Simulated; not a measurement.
**TiO2: a scan of the volume**

Aim, for TiO2: follow energy and moments against volume.

Computed with an electronic-structure code (DFT LDA, scalar-relativistic, plane waves, PAW, unless a step's input says otherwise).

**1. Starting point**

It takes space group C2/c (No. 15, monoclinic). The conventional cell has a = 5.412 Å, b = 5.413 Å, c = 5.472 Å, α = 90.00°, β = 118.77°, γ = 90.00°. Ti (site symmetry 2) is surrounded by 6 O at 1.93 to 2.00 Å. Around O (site symmetry 1) lie 3 Ti at 1.93 to 2.00 Å.

Cell or atoms stand a little off a more symmetric structure (I4_1/amd at a tolerance of 0.3 Å), so results at this geometry aren't those of that ideal crystal.

As a file:

```
CELL_PARAMETERS angstrom
2.70603 -2.70666 0.00000
2.70603 2.70666 0.00000
-2.63353 0.00000 4.79664
ATOMIC_POSITIONS crystal
Ti 0.13411 0.86589 0.25000
Ti 0.86589 0.13411 0.75000
O 0.33122 0.08876 0.66715
O 0.66878 0.91124 0.33285
O 0.91124 0.66878 0.83285
O 0.08876 0.33122 0.16715
```

Source of the structure: the Materials Project (structure only). It is taken as it stands there.

**2. The base input**

The input, input.yaml:

```yaml
crystal:
  lattice:
    - [2.706034, -2.706655, 0.0]
    - [2.706034, 2.706655, 0.0]
    - [-2.633531, 0.0, 4.796637]
  atoms:
    - { symbol: Ti, position: [0.13411, 0.86589, 0.25] }
    - { symbol: Ti, position: [0.86589, 0.13411, 0.75] }
    - { symbol: O, position: [0.331221, 0.088755, 0.667149] }
    - { symbol: O, position: [0.668779, 0.911245, 0.332851] }
    - { symbol: O, position: [0.911245, 0.668779, 0.832851] }
    - { symbol: O, position: [0.088755, 0.331221, 0.167149] }
basis:
  ecutwfc: 420
kpoints:
  mp_grid: { grid: [8, 8, 6] }
hamiltonian:
  xc: lda
scf:
  occupations: { method: gaussian, width: 0.02 }
output:
  forces: true
  stress: true
  eigenvalues: true
  populations: true
  write_density: true
  write_potential: true
  elf: true
  volumetric_format: npy
```


**3. V/V0 = 1.06, start: large parallel starting moments**

The input, input.yaml:

```yaml
crystal:
  lattice:
    - [2.7591069643, -2.7597401439, 0.0]
    - [2.7591069643, 2.7597401439, 0.0]
    - [-2.6851819758, 0.0, 4.8907125897]
  atoms:
    - { symbol: Ti, position: [0.13411, 0.86589, 0.25], spin: 2.5 }
    - { symbol: Ti, position: [0.86589, 0.13411, 0.75], spin: 2.5 }
    - { symbol: O, position: [0.331221, 0.088755, 0.667149] }
    - { symbol: O, position: [0.668779, 0.911245, 0.332851] }
    - { symbol: O, position: [0.911245, 0.668779, 0.832851] }
    - { symbol: O, position: [0.088755, 0.331221, 0.167149] }
basis:
  ecutwfc: 420
kpoints:
  mp_grid: { grid: [8, 8, 6] }
hamiltonian:
  xc: lda
scf:
  occupations: { method: gaussian, width: 0.02 }
output:
  forces: true
  stress: true
  eigenvalues: true
  populations: true
magnetization:
  spin_polarized: true
```

Started as:

```
> dft run input.yaml --threads 1 --pin off --max-ram 2560MiB --backend cpu --events-out ev --progress --plain --runs-dir out
```

The log of the run, cut to the lines that bear on the results:

```text
Warning: where an SCF of this run starts from atoms to list the orders of its open shells, Ti (sites 0, 1, from 0) starts with 2.00 μB on its 3d shell, in the place of the 2.50 μB that the deck gives it: its open shells can hold no more by Hund's first rule. To start from spheres of the [...]
Warning: RAYON_NUM_THREADS=1 ignored (pool sized by the plan → 1); use --threads N
[...]
Pseudopotentials: kind: paw
Pseudopotential: Ti, paw, valence charge 12, recommended cutoff 420 eV (normal), Ti.paw
Pseudopotential: O, paw, valence charge 6, recommended cutoff 420 eV (normal), O.paw
Functional definition: SPW92
[...]
Crystal: 6 atoms, lattice volume = 74.480 Å³
Basis set: ecut = 420 eV, 1485 PW (Γ)
Bands: 33, of which v1, the nominal top of the filled ones, is band 24 counted from 1 (23 counted from 0)
Symmetry: 4 space group operations
Space group: C2/c (ITA 15), of the structure as read, at distance tolerance 4.2e-5 Å
Magnetic group: BNS 15.85 (UNI 92), of the structure as read, at distance tolerance 4.2e-5 Å
k-points: 114 of 384
[...]
Starting moments: Σ|m| = 5 μB on 2 of 6 sites
[...]
SCF iter   1: F=—  HF=-7131.930766 eV  |F-HF|=—  |Δ(HF+E_count)|=         —  Δρ=7.91e-2 (↑7.91e-2 ↓7.46e-2)  dr2=1.68e0  dr2_m=3.66e0  M=0.000 μB ∫|m|=0.243 μB  β_m=0.30  ethr=3.10e-3  ⟨swp⟩=6.5  Hψ=30059  notcnv=0
[...]
spin=Collinear: Resta preconditioning applied to the charge; magnetization (m = ρ↑ − ρ↓) channel mixes plain (no charge-response kernel on spin).
[...]
SCF iter  11: F=-7129.809851 eV  HF=-7129.809851 eV  |F-HF|=4.74e-10  |Δ(HF+E_count)|=  4.12e-10  Δρ=4.44e-7 (↑3.80e-7 ↓4.44e-7)  dr2=5.46e-10  dr2_m=8.77e-13  M=0.000 μB ∫|m|=0.000 μB  ethr=1.71e-12  ⟨swp⟩=6.0  Hψ=27080  notcnv=0
[...]
WARN: the starting moments were not kept: the SCF closed with an absolute magnetisation of 1.0e-6 μB, where they sum to 5 μB in size (2 sites). That is at most 0.1 of that sum. Measured as dr2_m measures the in/out step, that magnetisation stands 2.2e-13 eV from none, at or under the [...]
SCF converged after 11 iterations
Magnetization: 0.0000 μB (24.0000 up, 24.0000 down)
Absolute magnetization: 0.0000 μB (∫|ρ↑−ρ↓|, with the PAW one-centre terms)
Spin contamination: 0.0000 ħ² per cell (⟨S²⟩ above its minimum at these occupations)
Per-site moments (μB) at R_I (Å): [(1.5147825825806443e-7, 0.8131860379079148), (1.5147825845330306e-7, 0.8131860379079147), (-1.350411701915588e-7, 0.8131860379079147), (-1.3504117031638531e-7, 0.8131860379079148), (-1.3504117028147467e-7, 0.8131860379079148), (-1.350411702886581e-7, [...]
Free energy (F): -7129.809851 eV
[...]
E sigma→0 (E₀):  -7129.809851 eV
Fermi energy:    6.739805 eV
[...]
--- Forces (eV/Å), atoms counted from 1 ---
  atom   1  Ti    -0.00000000    -0.01515218     0.00000000
  atom   2  Ti     0.00000000     0.01515218    -0.00000000
  atom   3  O      0.06554300    -0.11107768    -0.62152771
  atom   4  O     -0.06554300     0.11107768     0.62152771
  atom   5  O     -0.06554300    -0.11107768     0.62152771
  atom   6  O      0.06554300     0.11107768    -0.62152771
[...]
--- Stress (GPa, compression-positive) ---
      -22.046066       0.000000      -0.873658
        0.000000     -22.052764      -0.000000
       -0.873658      -0.000000     -22.298897
  P = ⅓ Tr σ = -22.1326 GPa (-221.326 kbar)
--- Band table (eV; the first three rows and the last of 228) ---
[...]
--- Löwdin populations: 6 sites ---
  site symbol       q [e]    m [muB]
     0     Ti     10.6496     0.0000
     1     Ti     10.6496     0.0000
     2      O      6.6314    -0.0000
     3      O      6.6314    -0.0000
     4      O      6.6314    -0.0000
     5      O      6.6314    -0.0000
  spilling = 0.003647 (of n_electrons = 48.000000)
```

It took 79 s on 1 thread of Intel Xeon at 2.50GHz (Skylake/Cascade Lake), shared host; peak memory 0.65 GiB.

This run gives -1188.3016 eV/atom at zero smearing, pressure -22.13 GPa, largest force 0.635 eV/Å and a gap of 1.85 eV on the mesh. The moments have vanished. The log warns that the starting moments were lost.

**4. V/V0 = 1.12, start: large parallel starting moments**

input.yaml: that of step 3 with these lines changed.

```diff
@@ -2,5 +2,5 @@
   lattice:
-    - [2.7591069643, -2.7597401439, 0.0]
-    - [2.7591069643, 2.7597401439, 0.0]
-    - [-2.6851819758, 0.0, 4.8907125897]
+    - [2.8102131169, -2.8108580246, 0.0]
+    - [2.8102131169, 2.8108580246, 0.0]
+    - [-2.7349188369, 0.0, 4.9813018662]
   atoms:
```

Started as:

```
> dft run input.yaml --threads 1 --pin off --max-ram 2560MiB --backend cpu --events-out ev --progress --plain --runs-dir out
```

The log of the run, cut to the lines that bear on the results:

```text
Warning: where an SCF of this run starts from atoms to list the orders of its open shells, Ti (sites 0, 1, from 0) starts with 2.00 μB on its 3d shell, in the place of the 2.50 μB that the deck gives it: its open shells can hold no more by Hund's first rule. To start from spheres of the [...]
Warning: RAYON_NUM_THREADS=1 ignored (pool sized by the plan → 1); use --threads N
[...]
[... 4 set-up lines as earlier in the session ...]
[...]
Crystal: 6 atoms, lattice volume = 78.696 Å³
Basis set: ecut = 420 eV, 1541 PW (Γ)
Bands: 33, of which v1, the nominal top of the filled ones, is band 24 counted from 1 (23 counted from 0)
[... 1 set-up line as earlier in the session ...]
Space group: C2/c (ITA 15), of the structure as read, at distance tolerance 4.3e-5 Å
Magnetic group: BNS 15.85 (UNI 92), of the structure as read, at distance tolerance 4.3e-5 Å
k-points: 114 of 384
[...]
Starting moments: Σ|m| = 5 μB on 2 of 6 sites
[...]
WARN: the starting moments were not kept: the SCF closed with an absolute magnetisation of 1.8e-6 μB, where they sum to 5 μB in size (2 sites). That is at most 0.1 of that sum. Measured as dr2_m measures the in/out step, that magnetisation stands 6.1e-13 eV from none, at or under the [...]
Per-site moments (μB) at R_I (Å): [(2.3803868713575946e-7, 0.8282484513049175), (2.380386870615276e-7, 0.8282484513049175), (-2.2941749544986996e-7, 0.8282484513049175), (-2.2941749538113422e-7, 0.8282484513049175), (-2.2941749554528338e-7, 0.8282484513049175), (-2.294174954318602e-7, [...]
Free energy (F): -7129.136897 eV
[...]
E sigma→0 (E₀):  -7129.136897 eV
Fermi energy:    6.037367 eV
[...]
--- Forces (eV/Å), atoms counted from 1 ---
  atom   1  Ti    -0.00000000    -0.06741449     0.00000000
  atom   2  Ti     0.00000000     0.06741449    -0.00000000
  atom   3  O      0.10006290    -0.15460158    -0.84491925
  atom   4  O     -0.10006290     0.15460158     0.84491925
  atom   5  O     -0.10006290    -0.15460158     0.84491925
  atom   6  O      0.10006290     0.15460158    -0.84491925
[...]
--- Stress (GPa, compression-positive) ---
      -28.429999       0.000000      -1.153156
        0.000000     -28.418767      -0.000000
       -1.153156      -0.000000     -29.055615
  P = ⅓ Tr σ = -28.6348 GPa (-286.348 kbar)
--- Band table (eV; the first three rows and the last of 228) ---
[...]
--- Löwdin populations: 6 sites ---
  site symbol       q [e]    m [muB]
     0     Ti     10.6273     0.0000
     1     Ti     10.6273     0.0000
     2      O      6.6411    -0.0000
     3      O      6.6411    -0.0000
     4      O      6.6411    -0.0000
     5      O      6.6411    -0.0000
  spilling = 0.003772 (of n_electrons = 48.000000)
```

Run time: 84 s. Hardware: 1 thread of Intel Xeon at 2.50GHz (Skylake/Cascade Lake), shared host; peak memory 0.67 GiB.

Read-out: -1188.1895 eV/atom at zero smearing, pressure -28.63 GPa, largest force 0.865 eV/Å and a gap of 1.73 eV on the mesh. The moments have vanished. The log warns that the starting moments were lost.

**5. V/V0 = 1.2, start: large parallel starting moments**

input.yaml: that of step 4 with these lines changed.

```diff
@@ -2,5 +2,5 @@
   lattice:
-    - [2.8102131169, -2.8108580246, 0.0]
-    - [2.8102131169, 2.8108580246, 0.0]
-    - [-2.7349188369, 0.0, 4.9813018662]
+    - [2.8755902186, -2.8762501296, 0.0]
+    - [2.8755902186, 2.8762501296, 0.0]
+    - [-2.7985442844, 0.0, 5.0971874113]
   atoms:
```

Started as:

```
> dft run input.yaml --threads 1 --pin off --max-ram 2560MiB --backend cpu --events-out ev --progress --plain --runs-dir out
```

The log of the run, cut to the lines that bear on the results:

```text
Warning: where an SCF of this run starts from atoms to list the orders of its open shells, Ti (sites 0, 1, from 0) starts with 2.00 μB on its 3d shell, in the place of the 2.50 μB that the deck gives it: its open shells can hold no more by Hund's first rule. To start from spheres of the [...]
Warning: RAYON_NUM_THREADS=1 ignored (pool sized by the plan → 1); use --threads N
[...]
[... 4 set-up lines as earlier in the session ...]
[...]
Crystal: 6 atoms, lattice volume = 84.317 Å³
Basis set: ecut = 420 eV, 1657 PW (Γ)
Bands: 33, of which v1, the nominal top of the filled ones, is band 24 counted from 1 (23 counted from 0)
[... 1 set-up line as earlier in the session ...]
Space group: C2/c (ITA 15), of the structure as read, at distance tolerance 4.4e-5 Å
Magnetic group: BNS 15.85 (UNI 92), of the structure as read, at distance tolerance 4.4e-5 Å
k-points: 114 of 384
[...]
Starting moments: Σ|m| = 5 μB on 2 of 6 sites
[...]
WARN: the starting moments were not kept: the SCF closed with an absolute magnetisation of 9.3e-7 μB, where they sum to 5 μB in size (2 sites). That is at most 0.1 of that sum. Measured as dr2_m measures the in/out step, that magnetisation stands 1.3e-13 eV from none, at or under the [...]
Per-site moments (μB) at R_I (Å): [(1.3770314497387048e-7, 0.8475169128115838), (1.377031450453816e-7, 0.8475169128115838), (-1.1420934084392245e-7, 0.8475169128115838), (-1.1420934086247443e-7, 0.8475169128115839), (-1.1420934072540067e-7, 0.8475169128115839), (-1.1420934074241554e-7, [...]
Free energy (F): -7128.024228 eV
[...]
E sigma→0 (E₀):  -7128.024228 eV
Fermi energy:    5.204223 eV
[...]
--- Forces (eV/Å), atoms counted from 1 ---
  atom   1  Ti     0.00000000    -0.12512800     0.00000000
  atom   2  Ti    -0.00000000     0.12512800    -0.00000000
  atom   3  O      0.13676569    -0.20036178    -1.07355811
  atom   4  O     -0.13676569     0.20036178     1.07355811
  atom   5  O     -0.13676569    -0.20036178     1.07355811
  atom   6  O      0.13676569     0.20036178    -1.07355811
[...]
--- Stress (GPa, compression-positive) ---
      -34.002033       0.000000      -1.406259
        0.000000     -33.972866       0.000000
       -1.406259       0.000000     -34.995214
  P = ⅓ Tr σ = -34.3234 GPa (-343.234 kbar)
--- Band table (eV; the first three rows and the last of 228) ---
[...]
--- Löwdin populations: 6 sites ---
  site symbol       q [e]    m [muB]
     0     Ti     10.6036     0.0000
     1     Ti     10.6036     0.0000
     2      O      6.6510    -0.0000
     3      O      6.6510    -0.0000
     4      O      6.6510    -0.0000
     5      O      6.6510    -0.0000
  spilling = 0.003936 (of n_electrons = 48.000000)
```

It took 99 s on 1 thread of Intel Xeon at 2.50GHz (Skylake/Cascade Lake), shared host; peak memory 0.69 GiB.

Read-out: -1188.0040 eV/atom at zero smearing, pressure -34.32 GPa, largest force 1.101 eV/Å and a gap of 1.57 eV on the mesh. The moments have vanished. The log warns that the starting moments were lost.

**6. V/V0 = 1.3, start: large parallel starting moments**

input.yaml: that of step 5 with these lines changed.

```diff
@@ -2,5 +2,5 @@
   lattice:
-    - [2.8755902186, -2.8762501296, 0.0]
-    - [2.8755902186, 2.8762501296, 0.0]
-    - [-2.7985442844, 0.0, 5.0971874113]
+    - [2.9533462489, -2.9540240039, 0.0]
+    - [2.9533462489, 2.9540240039, 0.0]
+    - [-2.8742169907, 0.0, 5.2350154844]
   atoms:
```

Started as:

```
> dft run input.yaml --threads 1 --pin off --max-ram 2560MiB --backend cpu --events-out ev --progress --plain --runs-dir out
```

The log of the run, cut to the lines that bear on the results:

```text
Warning: where an SCF of this run starts from atoms to list the orders of its open shells, Ti (sites 0, 1, from 0) starts with 2.00 μB on its 3d shell, in the place of the 2.50 μB that the deck gives it: its open shells can hold no more by Hund's first rule. To start from spheres of the [...]
Warning: RAYON_NUM_THREADS=1 ignored (pool sized by the plan → 1); use --threads N
[...]
[... 4 set-up lines as earlier in the session ...]
[...]
Crystal: 6 atoms, lattice volume = 91.343 Å³
Basis set: ecut = 420 eV, 1741 PW (Γ)
Bands: 33, of which v1, the nominal top of the filled ones, is band 24 counted from 1 (23 counted from 0)
[... 1 set-up line as earlier in the session ...]
Space group: C2/c (ITA 15), of the structure as read, at distance tolerance 4.5e-5 Å
Magnetic group: BNS 15.85 (UNI 92), of the structure as read, at distance tolerance 4.5e-5 Å
k-points: 114 of 384
[...]
Starting moments: Σ|m| = 5 μB on 2 of 6 sites
[...]
WARN: the starting moments were not kept: the SCF closed with an absolute magnetisation of 3.0e-6 μB, where they sum to 5 μB in size (2 sites). That is at most 0.1 of that sum. Measured as dr2_m measures the in/out step, that magnetisation stands 1.5e-12 eV from none, at or under the [...]
Per-site moments (μB) at R_I (Å): [(4.663450359152705e-7, 0.870433790997342), (4.6634503589554436e-7, 0.870433790997342), (-3.7014068001498924e-7, 0.870433790997342), (-3.7014068009606993e-7, 0.870433790997342), (-3.7014068007367967e-7, 0.870433790997342), (-3.701406800610754e-7, [...]
Free energy (F): -7126.423553 eV
[...]
E sigma→0 (E₀):  -7126.423553 eV
Fermi energy:    4.299601 eV
[...]
--- Forces (eV/Å), atoms counted from 1 ---
  atom   1  Ti    -0.00000000    -0.18127427     0.00000000
  atom   2  Ti     0.00000000     0.18127427    -0.00000000
  atom   3  O      0.17072611    -0.24238599    -1.27585551
  atom   4  O     -0.17072611     0.24238599     1.27585551
  atom   5  O     -0.17072611    -0.24238599     1.27585551
  atom   6  O      0.17072611     0.24238599    -1.27585551
[...]
--- Stress (GPa, compression-positive) ---
      -37.769296       0.000000      -1.589729
        0.000000     -37.725265      -0.000000
       -1.589729      -0.000000     -39.100236
  P = ⅓ Tr σ = -38.1983 GPa (-381.983 kbar)
--- Band table (eV; the first three rows and the last of 228) ---
[...]
--- Löwdin populations: 6 sites ---
  site symbol       q [e]    m [muB]
     0     Ti     10.5816     0.0000
     1     Ti     10.5816     0.0000
     2      O      6.6597    -0.0000
     3      O      6.6597    -0.0000
     4      O      6.6597    -0.0000
     5      O      6.6597    -0.0000
  spilling = 0.004129 (of n_electrons = 48.000000)
```

Run time: 1.7 min. Hardware: 1 thread of Intel Xeon at 2.50GHz (Skylake/Cascade Lake), shared host; peak memory 0.72 GiB.

Read-out: -1187.7373 eV/atom at zero smearing, pressure -38.20 GPa, largest force 1.310 eV/Å and a gap of 1.40 eV on the mesh. The moments have vanished. The log warns that the starting moments were lost.

**7. What the volume changes**

The cell is scaled evenly at fixed fractional positions; V0 is the volume of the base cell. Start: large parallel starting moments.

```
V/V0  energy above the lowest (meV/atom)  pressure (GPa)
1.06                                0.00           -22.1
1.12                                 112           -28.6
1.20                                 298           -34.3
1.30                                 564           -38.2
```

**8. What came out**

| quantity | value |
| --- | --- |
| lowest point, start “large parallel starting moments” | V/V0 = 1.06 |

What this shows: For the start “large parallel starting moments” the lowest point lies at V/V0 = 1.06, the smallest volume tried; all points are expanded cells, and the minimum lies below them. From this start no run keeps a moment; that shows where this start leads, and other orders were not tried at these volumes. The listed cell is far from this method's equilibrium (-12.9 GPa, forces up to 0.35 eV/Å), so its values are not those of the relaxed crystal.
